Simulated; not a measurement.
# MnPt3: structure and electronic properties

This session takes MnPt3 and sets out to relax cell and atoms and compute bands, density of states and charges.

Computed with an electronic-structure code (DFT r2SCAN, scalar-relativistic, plane waves, PAW, unless a step's input says otherwise).

2 further runs of the same task are left out: 2 that didn't finish.

## (1) The structure to begin with

The structure is cubic, space group Pm-3m (No. 221). Conventional cell: a = 3.900 Å, b = 3.900 Å, c = 3.900 Å, α = 90.00°, β = 90.00°, γ = 90.00°. Around Mn (site symmetry m-3m) lie 12 Pt at 2.76 Å. Pt (site symmetry 4/mmm) is surrounded by 4 Mn at 2.76 Å and 8 Pt at 2.76 Å.

As a file:

```cif
data_structure
_symmetry_space_group_name_H-M 'P 1'
_symmetry_Int_Tables_number 1
_cell_length_a 3.9000
_cell_length_b 3.9000
_cell_length_c 3.9000
_cell_angle_alpha 90.000
_cell_angle_beta 90.000
_cell_angle_gamma 90.000
_cell_volume 59.32
loop_
_atom_site_label
_atom_site_type_symbol
_atom_site_fract_x
_atom_site_fract_y
_atom_site_fract_z
_atom_site_occupancy
Mn1 Mn 0.00000 0.00000 0.00000 1
Pt1 Pt 0.00000 0.50000 0.50000 1
Pt2 Pt 0.50000 0.00000 0.50000 1
Pt3 Pt 0.50000 0.50000 0.00000 1
```

Source of the structure: the Crystallography Open Database.

## (2) A first look at the start

The input, input.yaml:

```yaml
crystal:
  lattice:
    - [3.9, 0.0, 0.0]
    - [0.0, 3.9, 0.0]
    - [0.0, 0.0, 3.9]
  atoms:
    - { symbol: Mn, position: [0.0, 0.0, 0.0], spin: 4.0 }
    - { symbol: Pt, position: [0.0, 0.5, 0.5] }
    - { symbol: Pt, position: [0.5, 0.0, 0.5] }
    - { symbol: Pt, position: [0.5, 0.5, 0.0] }
basis:
  ecutwfc: 500
kpoints:
  mp_grid: { grid: [6, 6, 6] }
hamiltonian:
  xc: r2scan
scf:
  occupations: { method: gaussian, width: 0.1 }
  lower_state_search: "off"
output:
  forces: true
  stress: true
  eigenvalues: true
  populations: true
magnetization:
  spin_polarized: true
```

Started as:

```bash
> dft run input.yaml --threads 1 --pin off --max-ram 2560MiB --backend cpu --events-out ev --progress --plain --runs-dir out
```

The program printed:

```text
Warning: RAYON_NUM_THREADS=1 ignored (pool sized by the plan → 1); use --threads N
Engine: dft, x86_64-unknown-linux-gnu
Pseudopotentials: kind: paw
Pseudopotential: Mn, paw, valence charge 15, recommended cutoff 500 eV (meta_gga), Mn.paw
Pseudopotential: Pt, paw, valence charge 18, recommended cutoff 500 eV (meta_gga), Pt.paw
Functional definition: r2SCAN
  parameter k0 = 0.174
  parameter k1 = 0.065
  parameter a1 = 4.9479
  exchange = r2scan_x(k0 = k0, k1 = k1, a1 = a1)
  correlation = r2scan_c
Crystal: 4 atoms, lattice volume = 59.319 Å³
Basis set: ecut = 500 eV, 1503 PW (Γ), exchange–correlation on 120×120×120 points (64 copies of the dense FFT grid, shifted against one another)
Bands: 44, of which v1, the nominal top of the filled ones, is band 35 counted from 1 (34 counted from 0)
Symmetry: 48 space group operations
Space group: Pm-3m (ITA 221), of the structure as read, at distance tolerance 3.9e-5 Å
Magnetic group: BNS 221.92 (UNI 1594), of the structure as read, at distance tolerance 3.9e-5 Å
k-points: 20 of 216
Non-local potential: Mn, projectors of the file, l = 0: 3, l = 1: 2, l = 2: 3, l = 3: 1
Non-local potential: Pt, projectors of the file, l = 0: 3, l = 1: 2, l = 2: 2, l = 3: 1
PAW form: soft (Blöchl's): semilocal exchange-correlation on the pseudo side does not see the compensation charge
PAW frozen core: Mn, regenerated for the run's functional (the file was generated under x = pbe(κ = 0.804, μ = 0.2195149727645171), c = pbe(β = 0.06672455060314922))
PAW frozen core: Pt, regenerated for the run's functional (the file was generated under x = pbe(κ = 0.804, μ = 0.2195149727645171), c = pbe(β = 0.06672455060314922))
PAW one-centre angular grid: Mn, 590 points (default); XC on 160 Gauss nodes
PAW one-centre angular grid: Pt, 590 points (default); XC on 160 Gauss nodes
Initial density: superposition of atomic densities (chi_scale 0.1, normalization cell, long waves kept (reshape's long-wave potential 0.00 eV rms))
Starting moments: Σ|m| = 4 μB on 1 of 4 sites
Initial wavefunctions: pseudopotential atomic-orbital guess
Functional: x = r2scan, c = r2scan; τ floored in thin density (d = 2e-4 eV/Å³)
SCF iter   1: F=-41391.860584 eV  HF=-41526.028497 eV  |F-HF|=1.34e2  |Δ(HF+E_count)|=         —  Δρ=3.09e-1 (↑1.15e-1 ↓3.09e-1)  dr2=1.46e2  dr2_τ=9.19e-1  dr2_m=6.32e0  M=1.982 μB ∫|m|=2.084 μB  β_m=0.30  ethr=3.10e-3  ⟨swp⟩=5.9  Hψ=5904  notcnv=0  defer=7
preconditioner: auto → Kerker (q_TF=auto, 2.798 Å⁻¹)  [metal: Δε(μ)=0.082 eV  Ē_g=8.852 eV  σ=0.100 eV  W_gap=0.39  n_scr=26 (ndim 8)  ℏωp=29.3 eV  f_vac=0.000  D(μ)=3.17/eV (n_scr^D=26)]
spin=Collinear: Kerker preconditioning applied to the charge; magnetization (m = ρ↑ − ρ↓) channel mixes plain (no charge-response kernel on spin).
SCF iter   2: F=-41500.076179 eV  HF=-41517.840594 eV  |F-HF|=1.78e1  |Δ(HF+E_count)|=    8.19e0  Δρ=1.32e-1 (↑1.32e-1 ↓6.80e-2)  dr2=1.94e1  dr2_τ=7.84e-1  dr2_m=6.36e-1  M=3.360 μB ∫|m|=3.587 μB  β_m=0.30  ethr=3.10e-3  ⟨swp⟩=4.0  Hψ=4307  notcnv=0  defer=117  κ⁻¹=1.0e0(r=1)
SCF iter   3: F=-41515.719684 eV  HF=-41516.298557 eV  |F-HF|=5.79e-1  |Δ(HF+E_count)|=    1.54e0  Δρ=4.05e-2 (↑1.99e-2 ↓4.05e-2)  dr2=1.25e0  dr2_τ=7.55e-2  dr2_m=1.63e-1  M=4.188 μB ∫|m|=4.368 μB  β_m=0.30  ethr=3.10e-3  ⟨swp⟩=3.1  Hψ=3686  notcnv=0  defer=118  κ⁻¹=1.4e-3(r=2)
SCF iter   4: F=-41515.980387 eV  HF=-41516.307559 eV  |F-HF|=3.27e-1  |Δ(HF+E_count)|=   9.00e-3  Δρ=3.38e-2 (↑3.38e-2 ↓1.62e-2)  dr2=4.24e-1  dr2_τ=9.52e-3  dr2_m=2.94e-1  M=4.287 μB ∫|m|=4.504 μB  β_m=0.30  ethr=1.80e-3  ⟨swp⟩=2.6  Hψ=3563  notcnv=0  defer=113  κ⁻¹=1.1e-4(r=3)
SCF iter   5: F=-41516.365355 eV  HF=-41516.318297 eV  |F-HF|=4.71e-2  |Δ(HF+E_count)|=   1.07e-2  Δρ=1.76e-2 (↑1.65e-2 ↓1.76e-2)  dr2=3.32e-2  dr2_τ=4.65e-3  dr2_m=1.48e-1  M=4.277 μB ∫|m|=4.533 μB  β_m=1.20  ethr=6.14e-4  ⟨swp⟩=2.3  Hψ=2341  notcnv=0  defer=116
Mixer restart at iter 5: flushing history
spin-set hold released at iteration 5 (the charge has settled, or the pull on large starting moments outlasts its swing): the magnetisation degrees of freedom join the quasi-Newton model from the next iteration; the mixer history was flushed
SCF iter   6: F=-41516.381032 eV  HF=-41516.314055 eV  |F-HF|=6.70e-2  |Δ(HF+E_count)|=   4.24e-3  Δρ=4.99e-3 (↑4.99e-3 ↓4.31e-3)  dr2=2.28e-2  dr2_τ=6.75e-4  dr2_m=3.75e-3  M=4.358 μB ∫|m|=4.689 μB  β_m=1.20  ethr=4.81e-5  ⟨swp⟩=2.0  Hψ=3303  notcnv=0  defer=116  κ⁻¹=1.0e0(r=1)
SCF iter   7: F=-41516.386679 eV  HF=-41516.357268 eV  |F-HF|=2.94e-2  |Δ(HF+E_count)|=   4.32e-2  Δρ=3.88e-3 (↑2.91e-3 ↓3.88e-3)  dr2=1.49e-2  dr2_τ=4.00e-4  dr2_m=1.46e-3  M=4.432 μB ∫|m|=4.772 μB  β_m=1.20  ethr=3.30e-5  ⟨swp⟩=2.0  Hψ=1911  notcnv=0  defer=116  κ⁻¹=7.9e-3(r=2)
SCF iter   8: F=-41516.395801 eV  HF=-41516.391141 eV  |F-HF|=4.66e-3  |Δ(HF+E_count)|=   3.39e-2  Δρ=1.36e-3 (↑8.01e-4 ↓1.36e-3)  dr2=2.47e-3  dr2_τ=5.90e-5  dr2_m=1.39e-4  M=4.684 μB ∫|m|=5.048 μB  β_m=1.20  ethr=2.15e-5  ⟨swp⟩=2.0  Hψ=3284  notcnv=0  defer=116  κ⁻¹=2.5e-3(r=3)
SCF iter   9: F=-41516.396529 eV  HF=-41516.393719 eV  |F-HF|=2.81e-3  |Δ(HF+E_count)|=   2.58e-3  Δρ=9.46e-4 (↑6.83e-4 ↓9.46e-4)  dr2=1.45e-3  dr2_τ=1.37e-5  dr2_m=1.80e-5  M=4.711 μB ∫|m|=5.078 μB  β_m=1.20  ethr=3.58e-6  ⟨swp⟩=1.5  Hψ=2248  notcnv=0  defer=116  κ⁻¹=1.0e-3(r=4)
SCF iter  10: F=-41516.397124 eV  HF=-41516.396594 eV  |F-HF|=5.30e-4  |Δ(HF+E_count)|=   2.87e-3  Δρ=4.10e-4 (↑4.10e-4 ↓3.86e-4)  dr2=2.43e-4  dr2_τ=3.53e-6  dr2_m=6.27e-6  M=4.733 μB ∫|m|=5.107 μB  β_m=1.20  ethr=2.10e-6  ⟨swp⟩=2.0  Hψ=2791  notcnv=0  defer=116  κ⁻¹=1.6e-4(r=5)
SCF iter  11: F=-41516.397186 eV  HF=-41516.397004 eV  |F-HF|=1.82e-4  |Δ(HF+E_count)|=   4.10e-4  Δρ=2.08e-4 (↑1.78e-4 ↓2.08e-4)  dr2=5.60e-5  dr2_τ=1.06e-6  dr2_m=1.42e-6  M=4.734 μB ∫|m|=5.109 μB  β_m=1.20  ethr=3.53e-7  ⟨swp⟩=2.0  Hψ=3176  notcnv=0  defer=116  κ⁻¹=6.6e-5(r=6)
SCF iter  12: F=-41516.397212 eV  HF=-41516.397056 eV  |F-HF|=1.56e-4  |Δ(HF+E_count)|=   5.19e-5  Δρ=1.31e-4 (↑1.31e-4 ↓1.30e-4)  dr2=2.54e-5  dr2_τ=3.18e-7  dr2_m=2.70e-7  M=4.731 μB ∫|m|=5.105 μB  β_m=1.20  ethr=8.11e-8  ⟨swp⟩=2.0  Hψ=2824  notcnv=0  defer=116  κ⁻¹=1.2e-5(r=7)
SCF iter  13: F=-41516.397224 eV  HF=-41516.397218 eV  |F-HF|=6.36e-6  |Δ(HF+E_count)|=   1.62e-4  Δρ=9.14e-5 (↑9.14e-5 ↓8.64e-5)  dr2=4.80e-6  dr2_τ=2.77e-7  dr2_m=2.30e-6  M=4.732 μB ∫|m|=5.105 μB  β_m=1.20  ethr=3.69e-8  ⟨swp⟩=2.0  Hψ=3019  notcnv=0  defer=116  κ⁻¹=4.8e-6(r=8)
SCF iter  14: F=-41516.397226 eV  HF=-41516.397224 eV  |F-HF|=2.44e-6  |Δ(HF+E_count)|=   6.08e-6  Δρ=4.87e-5 (↑4.87e-5 ↓3.97e-5)  dr2=1.92e-6  dr2_τ=7.57e-8  dr2_m=3.05e-7  M=4.730 μB ∫|m|=5.103 μB  β_m=1.20  ethr=6.95e-9  ⟨swp⟩=2.0  Hψ=2878  notcnv=0  defer=116  κ⁻¹=2.9e-5(r=8)
SCF iter  15: F=-41516.397227 eV  HF=-41516.397226 eV  |F-HF|=1.19e-6  |Δ(HF+E_count)|=   2.06e-6  Δρ=2.21e-5 (↑2.21e-5 ↓1.96e-5)  dr2=4.50e-7  dr2_τ=1.41e-8  dr2_m=9.12e-9  M=4.729 μB ∫|m|=5.102 μB  β_m=1.20  ethr=2.79e-9  ⟨swp⟩=2.9  Hψ=3161  notcnv=0  defer=116  κ⁻¹=7.2e-6(r=8)
SCF iter  16: F=-41516.397227 eV  HF=-41516.397227 eV  |F-HF|=3.52e-7  |Δ(HF+E_count)|=   1.05e-6  Δρ=1.36e-5 (↑9.61e-6 ↓1.36e-5)  dr2=6.62e-8  dr2_τ=5.37e-9  dr2_m=3.37e-8  M=4.729 μB ∫|m|=5.101 μB  β_m=1.20  ethr=1.45e-10  ⟨swp⟩=8.8  Hψ=8228  notcnv=0  κ⁻¹=2.8e-5(r=8)
SCF iter  17: F=-41516.397227 eV  HF=-41516.397227 eV  |F-HF|=3.61e-8  |Δ(HF+E_count)|=   3.78e-7  Δρ=6.60e-6 (↑6.60e-6 ↓4.78e-6)  dr2=3.77e-8  dr2_τ=5.29e-10  dr2_m=3.51e-9  M=4.729 μB ∫|m|=5.102 μB  ethr=9.59e-11  ⟨swp⟩=4.9  Hψ=6829  notcnv=0
SCF 1 converged in 17 iterations: F = -41516.397227 eV  dr2 = 3.77e-8
this state was not tested for a lower state beside it, because the mixer in use, unlike msr1, does not test its closes by its own steps (another_mixer; see scf.mixing.algorithm and scf.lower_state_search)
SCF converged after 17 iterations
Magnetization: 4.7293 μB (36.8646 up, 32.1354 down)
Absolute magnetization: 5.1046 μB (∫|ρ↑−ρ↓|, with the PAW one-centre terms)
Spin contamination: 0.2768 ħ² per cell (⟨S²⟩ above its minimum at these occupations)
Per-site moments (μB) at R_I (Å): [(4.048367354264594, 1.1375580342338585), (0.2490267330649281, 1.1375580342338585), (0.24902673306492804, 1.1375580342338585), (0.24902673306492756, 1.1375580342338585)]
Free energy (F): -41516.397227 eV
Harris-Foulkes:  -41516.397227 eV  (|F-HF|=3.61e-8)
Internal energy: -41516.381667 eV  (E = F + TS)
E sigma→0 (E₀):  -41516.389447 eV
Entropy (-TS):   -0.015560 eV (-3.890 meV/atom)
Fermi energy:    21.257902 eV
--- Per-component energies (eV) ---
  E_band       = -703.285239
  E_kinetic    = 2216.481543
  E_local      = -6277.640828  (includes V_loc(G=0)·N_el)
  E_nonlocal   = 855.126306
  E_hartree    = 2408.906133
  E_xc         = -860.742210
  E_vxc        = -1175.579568  (∫ρ·V_xc dr)
  E_paw        = -29754.980930  (= ΣΔE_a)
  E_vpaw       = -1215.690478  (= ΣTr[D̂ρ^β])
  E_aug_tail   = 0.000482  (compensation charges beyond the density's cutoff)
  E_vtau       = 76.211417  (kinetic-family band-sum trace: ∫τ·v_τ [+ j·A + Jᵃ·Aᵃ] dr)
  E_ewald      = -10102.554636
  E_core_change = -0.977526  (= ΣΔE_core)
  E_smearing   = -0.015560  (= −TS)
  E_closure    = 0.000000  (closes the sum)
  Σ components = -41516.397227   (vs F -41516.397227, Δ=0.00e0)
--- Forces (eV/Å), atoms counted from 1 ---
  atom   1  Mn     0.00000000     0.00000000     0.00000000
  atom   2  Pt     0.00000000     0.00000000     0.00000000
  atom   3  Pt     0.00000000    -0.00000000     0.00000000
  atom   4  Pt    -0.00000000     0.00000000     0.00000000
  max |Σ_I F_I| component: 7.07e-29 eV/Å
--- Stress (GPa, compression-positive) ---
        1.876909       0.000000      -0.000000
        0.000000       1.876909       0.000000
        0.000000       0.000000       1.876909
  P = ⅓ Tr σ = 1.8769 GPa (18.769 kbar)
--- Band table (eV; the first three rows and the last of 40) ---
  k-point 0 ↑: bands = ["-79.3275", "-79.2865", "-79.2865", "-63.4905", "-33.1612", "-33.1612", "-33.1612", "-32.8961", "-32.8961", "-32.8961", "-32.7953", "-32.7953", "-32.7953", "-30.9608", "-30.9608", "-30.9608", "11.2383", "14.0585", "14.5729", "14.5729", "14.7783", "14.7783", "14.7783", "17.5787", "17.5787", "17.5787", "19.2408", "19.2408", "20.6041", "20.6041", "20.6650", "20.6650", "20.6650", "21.2469", "21.7504", "21.7504", "21.7504", "23.1966", "23.1966", "23.1966", "30.0095", "30.0095", "31.8384", "32.8675"]
  k-point 1 ↑: bands = ["-79.3251", "-79.2889", "-79.2865", "-63.4905", "-33.1476", "-33.1476", "-33.1377", "-32.9003", "-32.9003", "-32.8971", "-32.8198", "-32.8044", "-32.8044", "-30.9633", "-30.9618", "-30.9618", "11.6109", "14.2931", "14.6897", "14.8576", "14.9152", "14.9999", "14.9999", "17.3757", "17.7370", "17.7370", "19.0514", "19.3037", "19.7925", "19.7925", "20.2465", "20.4793", "20.6560", "20.8826", "20.8826", "20.9417", "21.6488", "21.7513", "24.7737", "24.7737", "29.8208", "30.1447", "32.8073", "32.8073"]
  k-point 2 ↑: bands = ["-79.3188", "-79.2951", "-79.2864", "-63.4905", "-33.1157", "-33.1157", "-33.0739", "-32.9148", "-32.9148", "-32.8990", "-32.8857", "-32.8209", "-32.8209", "-30.9684", "-30.9639", "-30.9639", "12.6328", "14.7167", "14.9960", "15.2816", "15.5772", "15.6500", "15.6500", "16.8792", "18.1151", "18.1151", "18.2891", "18.2891", "18.5778", "19.2225", "19.4349", "19.5151", "19.8743", "19.9200", "19.9200", "20.5038", "20.6405", "21.7531", "27.0813", "27.0813", "29.4351", "29.4699", "31.5119", "31.5119"]
  k-point 19 ↓: bands = ["-79.0886", "-79.0886", "-79.0886", "-57.7948", "-33.0276", "-32.8303", "-32.8303", "-32.8303", "-32.5586", "-32.5586", "-32.5093", "-32.5093", "-32.5093", "-25.2996", "-25.2996", "-25.2996", "14.4144", "14.4144", "14.4144", "14.4851", "17.4399", "17.4399", "17.4399", "18.3885", "18.3885", "18.3885", "19.2231", "19.2231", "20.9133", "20.9133", "20.9133", "20.9860", "21.6872", "21.6872", "21.6872", "23.9001", "23.9001", "23.9001", "24.4887", "24.4887", "27.8101", "27.8101", "27.8101", "30.4972"]
--- Löwdin populations: 4 sites ---
  site symbol       q [e]    m [muB]
     0     Mn     14.3392     4.1280
     1     Pt     18.0021     0.2372
     2     Pt     18.0021     0.2372
     3     Pt     18.0021     0.2372
  spilling = 0.009485 (of n_electrons = 69.000000)
```


Site by site:

```
atom  moment in the atom's sphere (μB)  Löwdin electrons
 Mn1                              4.05             14.34
 Pt2                              0.25             18.00
 Pt3                              0.25             18.00
 Pt4                              0.25             18.00
```

The Löwdin counts miss 0.65 of the 69 electrons, which the atomic orbitals do not span, so they are no charges.

From the probe: pressure 1.9 GPa, largest force 0.00 eV/Å, gap on this mesh none (metal). The gap decides the next run's mesh: 12×12×12 points.

(Continued in part 2 of 4.)

Run times: 4 of the runs behind this (inputs of 4 atoms) needed 23 s to 5.4 min of wall time each, on one thread of Intel Xeon Platinum 8259CL (Skylake/Cascade Lake). Of these: r2SCAN single point, 23 s; r2SCAN cell relaxation, 5.4 min. Each time covers all that its run computed. The hosts were shared, and the program was a development build.
